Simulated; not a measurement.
# VOF3: gradients and densities at the nuclei, part 2 of 3

Wanted: quadrupolar parameters for every site of VOF3, with a sense of how robust they are. The cell is a computed entry of the Materials Project. Planned: a single point, then r2SCAN, then a check of dispersion with accuracy.

DFT, PBE, plane-wave PAW, default files, scalar-relativistic, as far as a step names no other. Earlier steps stand in the parts before.

## Step 3: Functional r2SCAN

input.yaml reads:

```yaml
crystal:
  lattice:
    - [4.9756317482, 0.0, 0.0]
    - [0.0, 12.453854, 0.0]
    - [-0.3812729397, 0.0, 4.8940578791]
  atoms:
    - { symbol: V, position: [0.962144, 0.840576, 0.211673] }
    - { symbol: V, position: [0.962144, 0.659424, 0.711673] }
    - { symbol: V, position: [0.037856, 0.340576, 0.288327] }
    - { symbol: V, position: [0.037856, 0.159424, 0.788327] }
    - { symbol: O, position: [0.819444, 0.422136, 0.388083] }
    - { symbol: O, position: [0.819444, 0.077864, 0.888083] }
    - { symbol: O, position: [0.180556, 0.922136, 0.111917] }
    - { symbol: O, position: [0.180556, 0.577864, 0.611917] }
    - { symbol: F, position: [0.857091, 0.20664, 0.452532] }
    - { symbol: F, position: [0.857091, 0.29336, 0.952532] }
    - { symbol: F, position: [0.740728, 0.691929, 0.406957] }
    - { symbol: F, position: [0.731034, 0.924564, 0.360615] }
    - { symbol: F, position: [0.740728, 0.808071, 0.906957] }
    - { symbol: F, position: [0.731034, 0.575436, 0.860615] }
    - { symbol: F, position: [0.268966, 0.424564, 0.139385] }
    - { symbol: F, position: [0.259272, 0.191929, 0.093043] }
    - { symbol: F, position: [0.268966, 0.075436, 0.639385] }
    - { symbol: F, position: [0.259272, 0.308071, 0.593043] }
    - { symbol: F, position: [0.142909, 0.70664, 0.047468] }
    - { symbol: F, position: [0.142909, 0.79336, 0.547468] }
kpoints:
  mp_grid: { grid: [5, 2, 5] }
scf:
  occupations: { method: fermi_dirac, width: 0.02 }
hamiltonian:
  xc: r2scan
  pseudopotentials: { kind: paw }
output:
  forces: true
  stress: true
  populations: true
  efg:
    quadrupole_moments_barn: { V: -0.052, O: -0.02558 }
    contact_densities: true
```

Command:

```console
dft run input.yaml --threads 1 --pin off --max-ram 2560MiB --backend cpu --events-out ev --progress --plain --runs-dir out
```

The log of the run:

```text
Warning: RAYON_NUM_THREADS=1 ignored (pool sized by the plan → 1); use --threads N
Engine: dft, aarch64-unknown-linux-gnu
Pseudopotentials: kind: paw
Pseudopotential: V, paw, valence charge 13, recommended cutoff 500 eV (meta_gga), V.paw
Pseudopotential: O, paw, valence charge 6, recommended cutoff 500 eV (meta_gga), O.paw
Pseudopotential: F, paw, valence charge 7, recommended cutoff 500 eV (meta_gga), F.paw
Functional definition: r2SCAN
  parameter k0 = 0.174
  parameter k1 = 0.065
  parameter a1 = 4.9479
  exchange = r2scan_x(k0 = k0, k1 = k1, a1 = a1)
  correlation = r2scan_c
Crystal: 20 atoms, lattice volume = 303.264 Å³
Basis set: ecut = 500 eV, 7661 PW (Γ), exchange–correlation on 160×384×144 points (64 copies of the dense FFT grid, shifted against one another)
Bands: 100, of which v1, the nominal top of the filled ones, is band 80 counted from 1 (79 counted from 0)
Symmetry: 4 space group operations
Space group: P21/c (ITA 14), of the structure as read, at distance tolerance 6.7e-5 Å
k-points: 26 of 50
Non-local potential: V, projectors of the file, l = 0: 3, l = 1: 2, l = 2: 3, l = 3: 1
Non-local potential: O, projectors of the file, l = 0: 2, l = 1: 2, l = 2: 1
Non-local potential: F, projectors of the file, l = 0: 2, l = 1: 2, l = 2: 1
PAW form: soft (Blöchl's): semilocal exchange-correlation on the pseudo side does not see the compensation charge
PAW frozen core: V, regenerated for the run's functional (the file was generated under x = pbe(κ = 0.804, μ = 0.2195149727645171), c = pbe(β = 0.06672455060314922))
PAW frozen core: O, regenerated for the run's functional (the file was generated under x = pbe(κ = 0.804, μ = 0.2195149727645171), c = pbe(β = 0.06672455060314922))
PAW frozen core: F, regenerated for the run's functional (the file was generated under x = pbe(κ = 0.804, μ = 0.2195149727645171), c = pbe(β = 0.06672455060314922))
PAW one-centre angular grid: V, 590 points (default); XC on 160 Gauss nodes
PAW one-centre angular grid: O, 302 points (default); XC on 160 Gauss nodes
PAW one-centre angular grid: F, 302 points (default); XC on 160 Gauss nodes
Initial density: superposition of atomic densities (neutral atoms: chi_scale 0, normalization atom), corrected by the library's trained network
Initial wavefunctions: pseudopotential atomic-orbital guess
Functional: x = r2scan, c = r2scan; τ floored in thin density (d = 2e-4 eV/Å³)
SCF iter   1: F=—  HF=-23670.968211 eV  |F-HF|=—  |Δ(HF+E_count)|=         —  Δρ=2.74e-2  dr2=2.80e0  dr2_τ=9.95e-1  ethr=1.77e-3  ⟨swp⟩=5.2  Hψ=8465  notcnv=0  defer=199
preconditioner: auto → Resta (q_TF=auto, 2.452 Å⁻¹)  ε∞=5.0  [insulator: Δε(μ)=3.759 eV  Ē_g=12.101 eV  σ=0.020 eV  W_gap=1.00  n_scr=72 (ndim 8)  ℏωp=24.1 eV  f_vac=0.283  D(μ)=0.00/eV (n_scr^D=0)  ε∞_Penn≈5.0]
SCF iter   2: F=—  HF=-23671.362286 eV  |F-HF|=—  |Δ(HF+E_count)|=   3.94e-1  Δρ=4.00e-2  dr2=5.52e0  dr2_τ=3.96e-1  ethr=1.75e-3  ⟨swp⟩=3.6  Hψ=6142  notcnv=0  defer=416
SCF iter   3: F=—  HF=-23670.858948 eV  |F-HF|=—  |Δ(HF+E_count)|=   5.03e-1  Δρ=8.76e-3  dr2=1.72e-1  dr2_τ=1.13e-2  ethr=1.75e-3  ⟨swp⟩=2.0  Hψ=3512  notcnv=0  defer=416
SCF iter   4: F=—  HF=-23670.845219 eV  |F-HF|=—  |Δ(HF+E_count)|=   1.37e-2  Δρ=2.93e-3  dr2=1.43e-2  dr2_τ=2.24e-3  ethr=1.08e-4  ⟨swp⟩=2.4  Hψ=3265  notcnv=0  defer=416
SCF iter   5: F=—  HF=-23670.846713 eV  |F-HF|=—  |Δ(HF+E_count)|=   1.49e-3  Δρ=8.76e-4  dr2=2.29e-3  dr2_τ=1.64e-4  ethr=8.95e-6  ⟨swp⟩=2.0  Hψ=3523  notcnv=0  defer=416
SCF iter   6: F=—  HF=-23670.846730 eV  |F-HF|=—  |Δ(HF+E_count)|=   1.72e-5  Δρ=3.51e-4  dr2=3.27e-4  dr2_τ=2.93e-5  ethr=1.43e-6  ⟨swp⟩=2.0  Hψ=3518  notcnv=0  defer=416
SCF iter   7: F=—  HF=-23670.846767 eV  |F-HF|=—  |Δ(HF+E_count)|=   3.63e-5  Δρ=1.57e-4  dr2=8.19e-5  dr2_τ=4.01e-6  ethr=2.05e-7  ⟨swp⟩=2.3  Hψ=3391  notcnv=0  defer=416
SCF iter   8: F=—  HF=-23670.846956 eV  |F-HF|=—  |Δ(HF+E_count)|=   1.89e-4  Δρ=8.31e-5  dr2=2.99e-5  dr2_τ=9.39e-7  ethr=5.12e-8  ⟨swp⟩=3.0  Hψ=5266  notcnv=0  defer=416
SCF iter   9: F=—  HF=-23670.846957 eV  |F-HF|=—  |Δ(HF+E_count)|=   1.92e-6  Δρ=3.76e-5  dr2=4.99e-6  dr2_τ=1.86e-7  ethr=1.87e-8  ⟨swp⟩=2.0  Hψ=3019  notcnv=0  defer=416
SCF iter  10: F=—  HF=-23670.846958 eV  |F-HF|=—  |Δ(HF+E_count)|=   1.36e-7  Δρ=1.30e-5  dr2=7.56e-7  dr2_τ=2.86e-8  ethr=3.12e-9  ⟨swp⟩=2.0  Hψ=3298  notcnv=0  defer=416
SCF iter  11: F=—  HF=-23670.846958 eV  |F-HF|=—  |Δ(HF+E_count)|=   1.16e-7  Δρ=5.43e-6  dr2=1.23e-7  dr2_τ=4.34e-9  ethr=4.73e-10  ⟨swp⟩=2.5  Hψ=3145  notcnv=0  defer=416
SCF iter  12: F=-23670.846958 eV  HF=-23670.846958 eV  |F-HF|=1.58e-8  |Δ(HF+E_count)|=   1.32e-8  Δρ=2.57e-6  dr2=2.05e-8  dr2_τ=1.52e-9  ethr=6.25e-11  ⟨swp⟩=8.0  Hψ=9818  notcnv=0
SCF 1 converged in 12 iterations: F = -23670.846958 eV  dr2 = 2.05e-8
SCF converged after 12 iterations
Free energy (F): -23670.846958 eV
Harris-Foulkes:  -23670.846958 eV  (|F-HF|=1.58e-8)
Internal energy: -23670.846958 eV  (E = F + TS)
E sigma→0 (E₀):  -23670.846958 eV
Fermi energy:    0.716077 eV
--- Per-component energies (eV) ---
  E_band       = -2458.392330
  E_kinetic    = 4503.354457
  E_local      = -18956.494895  (includes V_loc(G=0)·N_el)
  E_nonlocal   = 849.359407
  E_hartree    = 7630.186534
  E_xc         = -1737.098545
  E_vxc        = -2540.397115  (∫ρ·V_xc dr)
  E_paw        = -7534.570578  (= ΣΔE_a)
  E_vpaw       = -1758.155752  (= ΣTr[D̂ρ^β])
  E_aug_tail   = 0.016921  (compensation charges beyond the density's cutoff)
  E_vtau       = 183.541234  (kinetic-family band-sum trace: ∫τ·v_τ [+ j·A + Jᵃ·Aᵃ] dr)
  E_ewald      = -8424.032672
  E_core_change = -1.567586  (= ΣΔE_core)
  E_smearing   = -0.000000  (= −TS)
  E_closure    = 0.000000  (closes the sum)
  Σ components = -23670.846958   (vs F -23670.846958, Δ=0.00e0)
--- Forces (eV/Å), atoms counted from 1 ---
  atom   1  V      0.71502933     1.50047334    -0.39652474
  atom   2  V      0.71502933    -1.50047334    -0.39652474
  atom   3  V     -0.71502933     1.50047334     0.39652474
  atom   4  V     -0.71502933    -1.50047334     0.39652474
  atom   5  O      1.68581962    -1.52748243    -0.67054301
  atom   6  O      1.68581962     1.52748243    -0.67054301
  atom   7  O     -1.68581962    -1.52748243     0.67054301
  atom   8  O     -1.68581962     1.52748243     0.67054301
  atom   9  F      0.42506751     0.11051201     0.40348868
  atom  10  F      0.42506751    -0.11051201     0.40348868
  atom  11  F      0.58044590    -0.01651146     0.61683049
  atom  12  F      0.88394959    -0.81585915    -0.41177909
  atom  13  F      0.58044590     0.01651146     0.61683049
  atom  14  F      0.88394959     0.81585915    -0.41177909
  atom  15  F     -0.88394959    -0.81585915     0.41177909
  atom  16  F     -0.58044590    -0.01651146    -0.61683049
  atom  17  F     -0.88394959     0.81585915     0.41177909
  atom  18  F     -0.58044590     0.01651146    -0.61683049
  atom  19  F     -0.42506751     0.11051201    -0.40348868
  atom  20  F     -0.42506751    -0.11051201    -0.40348868
  max |Σ_I F_I| component: 4.44e-16 eV/Å
--- Stress (GPa, compression-positive) ---
       -8.390988       0.000000       1.020781
        0.000000      -6.974970       0.000000
        1.020771       0.000000      -6.815381
  P = ⅓ Tr σ = -7.3938 GPa (-73.938 kbar)
--- PAW observables at the nuclei: V_zz in 10²¹ V/m², potentials from the cell's mean, atoms counted from 1 ---
  atom   1  V  V_zz =    -5.157901   η = 0.5406   by run symmetry: allowed   C_q = +6.4853 MHz
            electrostatic potential = -2679.410385 V   contact ρ = 65945.382911 e/Å³
  atom   2  V  V_zz =    -5.157901   η = 0.5406   by run symmetry: allowed   C_q = +6.4853 MHz
            electrostatic potential = -2679.410385 V   contact ρ = 65945.382911 e/Å³
  atom   3  V  V_zz =    -5.157901   η = 0.5406   by run symmetry: allowed   C_q = +6.4853 MHz
            electrostatic potential = -2679.410385 V   contact ρ = 65945.382911 e/Å³
  atom   4  V  V_zz =    -5.157901   η = 0.5406   by run symmetry: allowed   C_q = +6.4853 MHz
            electrostatic potential = -2679.410385 V   contact ρ = 65945.382911 e/Å³
  atom   5  O  V_zz =    -1.910505   η = 0.5170   by run symmetry: allowed   C_q = +1.1817 MHz
            electrostatic potential = -615.827891 V   contact ρ = 2158.778535 e/Å³
  atom   6  O  V_zz =    -1.910505   η = 0.5170   by run symmetry: allowed   C_q = +1.1817 MHz
            electrostatic potential = -615.827891 V   contact ρ = 2158.778535 e/Å³
  atom   7  O  V_zz =    -1.910505   η = 0.5170   by run symmetry: allowed   C_q = +1.1817 MHz
            electrostatic potential = -615.827891 V   contact ρ = 2158.778535 e/Å³
  atom   8  O  V_zz =    -1.910505   η = 0.5170   by run symmetry: allowed   C_q = +1.1817 MHz
            electrostatic potential = -615.827891 V   contact ρ = 2158.778535 e/Å³
  atom   9  F  V_zz =    +9.036096   η = 0.4897   by run symmetry: allowed
            electrostatic potential = -732.546307 V   contact ρ = 3121.159888 e/Å³
  atom  10  F  V_zz =    +9.036096   η = 0.4897   by run symmetry: allowed
            electrostatic potential = -732.546307 V   contact ρ = 3121.159888 e/Å³
  atom  11  F  V_zz =    +8.771066   η = 0.6562   by run symmetry: allowed
            electrostatic potential = -732.969495 V   contact ρ = 3121.759259 e/Å³
  atom  12  F  V_zz =    +7.585509   η = 0.9911   by run symmetry: allowed
            electrostatic potential = -732.951337 V   contact ρ = 3122.971817 e/Å³
  atom  13  F  V_zz =    +8.771066   η = 0.6562   by run symmetry: allowed
            electrostatic potential = -732.969495 V   contact ρ = 3121.759259 e/Å³
  atom  14  F  V_zz =    +7.585509   η = 0.9911   by run symmetry: allowed
            electrostatic potential = -732.951337 V   contact ρ = 3122.971817 e/Å³
  atom  15  F  V_zz =    +7.585509   η = 0.9911   by run symmetry: allowed
            electrostatic potential = -732.951337 V   contact ρ = 3122.971817 e/Å³
  atom  16  F  V_zz =    +8.771066   η = 0.6562   by run symmetry: allowed
            electrostatic potential = -732.969495 V   contact ρ = 3121.759259 e/Å³
  atom  17  F  V_zz =    +7.585509   η = 0.9911   by run symmetry: allowed
            electrostatic potential = -732.951337 V   contact ρ = 3122.971817 e/Å³
  atom  18  F  V_zz =    +8.771066   η = 0.6562   by run symmetry: allowed
            electrostatic potential = -732.969495 V   contact ρ = 3121.759259 e/Å³
  atom  19  F  V_zz =    +9.036096   η = 0.4897   by run symmetry: allowed
            electrostatic potential = -732.546307 V   contact ρ = 3121.159888 e/Å³
  atom  20  F  V_zz =    +9.036096   η = 0.4897   by run symmetry: allowed
            electrostatic potential = -732.546307 V   contact ρ = 3121.159888 e/Å³
--- Band table (eV; the first three rows and the last of 26) ---
  k-point 0: bands = ["-67.1096", "-67.1096", "-67.1053", "-67.1053", "-39.8791", "-39.8790", "-39.8694", "-39.8694", "-39.8553", "-39.8545", "-39.8310", "-39.8306", "-39.8165", "-39.8160", "-39.8052", "-39.8050", "-23.4480", "-23.4435", "-23.0156", "-23.0145", "-22.5732", "-22.5677", "-22.5399", "-22.5388", "-22.4633", "-22.4433", "-22.4380", "-22.4194", "-16.9098", "-16.8995", "-16.7414", "-16.7334", "-5.1084", "-5.1001", "-5.0427", "-4.9763", "-4.6650", "-4.6197", "-4.5310", "-4.5180", "-4.2640", "-4.2526", "-3.9973", "-3.8615", "-3.8561", "-3.8406", "-3.7278", "-3.5390", "-3.5237", "-3.3979", "-3.3322", "-3.2701", "-3.0572", "-3.0062", "-2.9323", "-2.9135", "-2.8293", "-2.7741", "-2.7370", "-2.5865", "-2.4359", "-2.4011", "-2.3820", "-2.3460", "-2.3300", "-2.2641", "-2.2256", "-2.0855", "-1.8827", "-1.8646", "-1.8593", "-1.8340", "-1.5190", "-1.4872", "-1.4665", "-1.2827", "-1.2337", "-1.1844", "-1.0170", "-0.9583", "2.4183", "2.4495", "2.6420", "2.6545", "3.3634", "3.4375", "3.5437", "3.5951", "3.7624", "3.8264", "3.8882", "3.8947", "4.4287", "4.4508", "4.9626", "4.9961", "5.8096", "5.8136", "6.0239", "6.0971"]
  k-point 1: bands = ["-67.1092", "-67.1092", "-67.1057", "-67.1057", "-39.8788", "-39.8788", "-39.8709", "-39.8708", "-39.8542", "-39.8535", "-39.8360", "-39.8355", "-39.8123", "-39.8118", "-39.8047", "-39.8045", "-23.4002", "-23.3963", "-23.0461", "-23.0445", "-22.5736", "-22.5711", "-22.5531", "-22.5513", "-22.4693", "-22.4427", "-22.4419", "-22.4194", "-16.9096", "-16.9011", "-16.7405", "-16.7340", "-5.0264", "-5.0165", "-5.0118", "-4.9810", "-4.5948", "-4.5711", "-4.5421", "-4.5218", "-4.3179", "-4.2718", "-4.0512", "-3.9503", "-3.8947", "-3.8115", "-3.5612", "-3.5455", "-3.5296", "-3.4103", "-3.3106", "-3.2595", "-3.1159", "-3.0857", "-2.9720", "-2.9636", "-2.8267", "-2.8212", "-2.7170", "-2.6829", "-2.4652", "-2.4495", "-2.4279", "-2.3857", "-2.3570", "-2.2871", "-2.2241", "-2.0602", "-1.8712", "-1.8531", "-1.8321", "-1.8057", "-1.5016", "-1.4652", "-1.3756", "-1.2539", "-1.2187", "-1.2129", "-1.0038", "-0.9662", "2.4372", "2.4678", "2.6203", "2.6428", "3.3812", "3.4509", "3.5286", "3.5806", "3.7415", "3.8197", "3.8523", "3.8676", "4.4362", "4.5201", "4.8697", "4.9120", "5.8842", "5.8992", "6.0145", "6.0962"]
  k-point 2: bands = ["-67.1081", "-67.1081", "-67.1068", "-67.1068", "-39.8775", "-39.8772", "-39.8744", "-39.8742", "-39.8503", "-39.8497", "-39.8438", "-39.8433", "-39.8069", "-39.8066", "-39.8046", "-39.8042", "-23.2786", "-23.2759", "-23.1405", "-23.1385", "-22.5796", "-22.5790", "-22.5743", "-22.5725", "-22.4641", "-22.4482", "-22.4390", "-22.4260", "-16.9082", "-16.9049", "-16.7382", "-16.7356", "-5.0057", "-4.9717", "-4.9716", "-4.9580", "-4.4916", "-4.4725", "-4.4670", "-4.4496", "-4.1335", "-4.1181", "-4.1001", "-3.9625", "-3.9307", "-3.8928", "-3.6647", "-3.5807", "-3.5659", "-3.5436", "-3.3585", "-3.3577", "-3.2078", "-3.2027", "-3.0452", "-3.0304", "-2.9254", "-2.8436", "-2.7691", "-2.7138", "-2.4650", "-2.4424", "-2.4342", "-2.4105", "-2.3935", "-2.3639", "-2.1606", "-2.0986", "-1.8196", "-1.8143", "-1.7698", "-1.7349", "-1.4821", "-1.4717", "-1.2562", "-1.2399", "-1.2224", "-1.1844", "-0.9919", "-0.9832", "2.4902", "2.5239", "2.5610", "2.5968", "3.4401", "3.4830", "3.5076", "3.5252", "3.7405", "3.7886", "3.7920", "3.8054", "4.5263", "4.6365", "4.6849", "4.7692", "5.9728", "6.0012", "6.0234", "6.0822"]
  k-point 25: bands = ["-67.1092", "-67.1092", "-67.1057", "-67.1057", "-39.8789", "-39.8789", "-39.8709", "-39.8709", "-39.8540", "-39.8540", "-39.8358", "-39.8358", "-39.8121", "-39.8121", "-39.8046", "-39.8046", "-23.3808", "-23.3808", "-23.0465", "-23.0465", "-22.5714", "-22.5714", "-22.5703", "-22.5703", "-22.4537", "-22.4537", "-22.4298", "-22.4298", "-16.9033", "-16.9033", "-16.7430", "-16.7430", "-5.0313", "-5.0313", "-4.9927", "-4.9927", "-4.6436", "-4.6436", "-4.4307", "-4.4307", "-4.3891", "-4.3891", "-3.9713", "-3.9713", "-3.8305", "-3.8305", "-3.6058", "-3.6058", "-3.4602", "-3.4602", "-3.2373", "-3.2373", "-3.1403", "-3.1403", "-2.8938", "-2.8938", "-2.8416", "-2.8416", "-2.7210", "-2.7210", "-2.5264", "-2.5264", "-2.4021", "-2.4021", "-2.2284", "-2.2284", "-2.1404", "-2.1404", "-1.8233", "-1.8233", "-1.7795", "-1.7795", "-1.5744", "-1.5744", "-1.2800", "-1.2800", "-1.1994", "-1.1994", "-1.0946", "-1.0946", "2.4370", "2.4370", "2.6528", "2.6528", "3.3861", "3.3861", "3.5688", "3.5688", "3.7972", "3.7972", "3.8716", "3.8716", "4.4966", "4.4966", "4.9037", "4.9037", "5.8172", "5.8172", "6.0252", "6.0252"]
--- Löwdin populations: 20 sites ---
  site symbol       q [e]
     0      V     11.3565
     1      V     11.3565
     2      V     11.3565
     3      V     11.3565
     4      O      6.2620
     5      O      6.2620
     6      O      6.2620
     7      O      6.2620
     8      F      7.4633
     9      F      7.4633
    10      F      7.4509
    11      F      7.3435
    12      F      7.4509
    13      F      7.3435
    14      F      7.3435
    15      F      7.4509
    16      F      7.3435
    17      F      7.4509
    18      F      7.4633
    19      F      7.4633
  spilling = 0.003097 (of n_electrons = 160.000000)
```

It took 2.6 min on 1 thread of Arm Neoverse V2, shared host; peak memory 1.5 GiB.

The run ends with gap on the mesh 3.36 eV, largest force 2.372 eV/Å, pressure -7.4 GPa.

Beside the values of step 2 (V_zz in 10²¹ V/m²):

| site | atoms | V_zz, PBE | V_zz, r2SCAN | η, PBE | η, r2SCAN |
| --- | --- | --- | --- | --- | --- |
| V | 1, 2, 3, … | -5.49 | -5.16 | 0.51 | 0.54 |
| O | 5, 6, 7, … | -2.29 | -1.91 | 0.40 | 0.52 |
| F9 | 9, 10, 19, … | 8.85 | 9.04 | 0.50 | 0.49 |
| F11 | 11, 13, 16, … | 8.44 | 8.77 | 0.71 | 0.66 |
| F12 | 12, 14, 15, … | -7.39 | 7.59 | 0.90 | 0.99 |

The sizes of the gradients above 0.15 moved by 4 % in the median, 16 % at the site that moves most (small gradients counted from 0.15; O, -2.29 to -1.91), with a change of sign at F12 (η is near 1 before and after, so this only swaps two nearly equal components). The cutoff follows the datasets, from 420 to 500 eV.

[end of part 2 of 3]
